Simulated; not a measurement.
# VRu: magnetic order and moments, part 2 of 2

Aim, for VRu: see how the held total moment moves the results.

DFT PBE, scalar-relativistic, plane waves, PAW. The steps go on from the part before.

## Step 10: Held total moment set to 2.62 μB

input.yaml reads:

```yaml
crystal:
  lattice:
    - [2.96, 0.0, 0.0]
    - [0.0, 2.96, 0.0]
    - [0.0, 0.0, 3.09]
  atoms:
    - { symbol: V, position: [0.5, 0.5, 0.5] }
    - { symbol: Ru, position: [0.0, 0.0, 0.0] }
basis:
  ecutwfc: 420
kpoints:
  mp_grid: { grid: [14, 14, 14] }
hamiltonian:
  xc: pbe
scf:
  occupations: { method: gaussian, width: 0.1 }
  lower_state_search: "off"
output:
  forces: true
  stress: true
  eigenvalues: true
magnetization:
  spin_polarized: true
  initial_magnetization: 2.62
  spin_locking: { lock_magnetization: hard }
```

Command:

```
> dft run input.yaml --threads 1 --pin off --max-ram 2560MiB --backend cpu --events-out ev --progress --plain --runs-dir out
```

Output (excerpt; [...] marks lines left out):

```text
Warning: output.stress: scf.convergence.dr2_threshold = 1e-7 eV (the SCF's general default) is looser than the 2e-10 eV advised for a printed stress (1e-10 eV for each atom of the cell: 2). What an SCF threshold leaves in a stress goes as its square root, and in the free energy as the [...]
Warning: RAYON_NUM_THREADS=1 ignored (pool sized by the plan → 1); use --threads N
[...]
Pseudopotentials: kind: paw
Pseudopotential: V, paw, valence charge 13, recommended cutoff 420 eV (normal), V.paw
Pseudopotential: Ru, paw, valence charge 16, recommended cutoff 420 eV (normal), Ru.paw
Functional definition: PBE
[...]
Crystal: 2 atoms, lattice volume = 27.073 Å³
Basis set: ecut = 420 eV, 511 PW (Γ), exchange–correlation on 40×40×48 points (8 copies of the dense FFT grid, shifted against one another)
Bands: 20, of which v1, the nominal top of the filled ones, is band 15 counted from 1 (14 counted from 0)
Symmetry: 16 space group operations
Space group: P4/mmm (ITA 123), of the structure as read, at distance tolerance 3.0e-5 Å
[...]
SCF converged after 11 iterations
Stability checked in part: among states of this total moment the steps that led to this state did not find it unstable. No probe was made; neither looks for a lower state of another moment (fixed_total_moment; see scf.lower_state_search)
Magnetization: 2.6200 μB (15.8100 up, 13.1900 down)
Absolute magnetization: 2.6200 μB (∫|ρ↑−ρ↓|, with the PAW one-centre terms)
Spin contamination: 0.0192 ħ² per cell (⟨S²⟩ above its minimum at these occupations)
Per-site moments (μB) at R_I (Å): [(1.576816075328492, 1.073120553645419), (0.5930855988108927, 1.073120553645419)]
Free energy (F): -8790.495453 eV
[...]
E sigma→0 (E₀):  -8790.487358 eV
Entropy (-TS):   -0.016190 eV (-8.095 meV/atom)
Fermi energy:    20.175179 (↑ 21.034441, ↓ 19.315917) eV
[...]
--- Forces (eV/Å), atoms counted from 1 ---
  atom   1  V      0.00000000     0.00000000     0.00000000
  atom   2  Ru    -0.00000000     0.00000000     0.00000000
[...]
--- Stress (GPa, compression-positive) ---
       10.079404       0.000000       0.000000
        0.000000      10.079404       0.000000
        0.000000       0.000000      17.427241
  P = ⅓ Tr σ = 12.5287 GPa (125.287 kbar)
--- Band table (eV; the first three rows and the last of 576) ---
[... band rows left out ...]
[...]
```

It took 23 s on 1 thread of Arm Neoverse V1, shared host; peak memory 0.5 GiB.

Result: -4395.2437 eV/atom at zero smearing, pressure 12.53 GPa and no gap on the mesh. Site moments in spheres: V +1.58, Ru +0.59 μB; cell moment 2.62 μB.

## Step 11: Held total moment: 3 μB

input.yaml: that of step 10 with these lines changed.

```diff
@@ -23,3 +23,3 @@
   spin_polarized: true
-  initial_magnetization: 2.62
+  initial_magnetization: 3.0
   spin_locking: { lock_magnetization: hard }
```

Command:

```
> dft run input.yaml --threads 1 --pin off --max-ram 2560MiB --backend cpu --events-out ev --progress --plain --runs-dir out
```

Output (excerpt; [...] marks lines left out):

```text
Warning: output.stress: scf.convergence.dr2_threshold = 1e-7 eV (the SCF's general default) is looser than the 2e-10 eV advised for a printed stress (1e-10 eV for each atom of the cell: 2). What an SCF threshold leaves in a stress goes as its square root, and in the free energy as the [...]
Warning: RAYON_NUM_THREADS=1 ignored (pool sized by the plan → 1); use --threads N
[...]
Pseudopotentials: kind: paw
Pseudopotential: V, paw, valence charge 13, recommended cutoff 420 eV (normal), V.paw
Pseudopotential: Ru, paw, valence charge 16, recommended cutoff 420 eV (normal), Ru.paw
Functional definition: PBE
[...]
Crystal: 2 atoms, lattice volume = 27.073 Å³
Basis set: ecut = 420 eV, 511 PW (Γ), exchange–correlation on 40×40×48 points (8 copies of the dense FFT grid, shifted against one another)
Bands: 20, of which v1, the nominal top of the filled ones, is band 15 counted from 1 (14 counted from 0)
Symmetry: 16 space group operations
Space group: P4/mmm (ITA 123), of the structure as read, at distance tolerance 3.0e-5 Å
[...]
an eigenvalue changed by more than its tolerance at an iteration that met the thresholds in force, so the SCF went on 1 time: the last check found none over its tolerance
Magnetization: 3.0000 μB (16.0000 up, 13.0000 down)
Absolute magnetization: 3.0000 μB (∫|ρ↑−ρ↓|)
Spin contamination: 0.0147 ħ² per cell (⟨S²⟩ above its minimum at these occupations)
Per-site moments (μB) at R_I (Å): [(1.681428498466788, 1.073120553645419), (0.8022212812549928, 1.073120553645419)]
Free energy (F): -8790.151475 eV
[...]
E sigma→0 (E₀):  -8790.144088 eV
Entropy (-TS):   -0.014773 eV (-7.387 meV/atom)
Fermi energy:    20.162770 (↑ 21.118256, ↓ 19.207285) eV
[...]
--- Forces (eV/Å), atoms counted from 1 ---
  atom   1  V      0.00000000    -0.00000000     0.00000000
  atom   2  Ru    -0.00000000     0.00000000     0.00000000
[...]
--- Stress (GPa, compression-positive) ---
       13.721925       0.000000       0.000000
        0.000000      13.721925       0.000000
        0.000000       0.000000      20.271954
  P = ⅓ Tr σ = 15.9053 GPa (159.053 kbar)
--- Band table (eV; the first three rows and the last of 576) ---
[... band rows left out ...]
[...]
```

It took 25 s on 1 thread of Arm Neoverse V1, shared host; peak memory 0.5 GiB.

Result: -4395.0720 eV/atom at zero smearing, pressure 15.91 GPa and no gap on the mesh. Site moments in spheres: V +1.68, Ru +0.80 μB; cell moment 3.00 μB.

## Step 12: The sweep of the held total moment side by side

The total moment of the cell is held at each value, at fixed atoms.

| held moment (μB/cell) | energy above the lowest (meV/atom) | pressure (GPa) |
| --- | --- | --- |
| 0.00 | 0.42 | 0.8 |
| 0.38 | 0.00 | 1.1 |
| 0.75 | 0.85 | 1.9 |
| 1.12 | 30.7 | 3.3 |
| 1.50 | 115 | 5.0 |
| 1.88 | 237 | 7.1 |
| 2.25 | 374 | 9.6 |
| 2.62 | 525 | 12.5 |
| 3.00 | 697 | 15.9 |

## Step 13: Results

The summary covers parts 1 to 2.

```
                    quantity         value
held moment of lowest energy  0.38 μB/cell
```

What this shows: The energy is lowest at 0.38 μB per cell on this grid, 0.42 meV/atom under the state without net moment. The pressure climbs by 15.1 GPa from the first to the last point: a larger moment wants a larger cell.
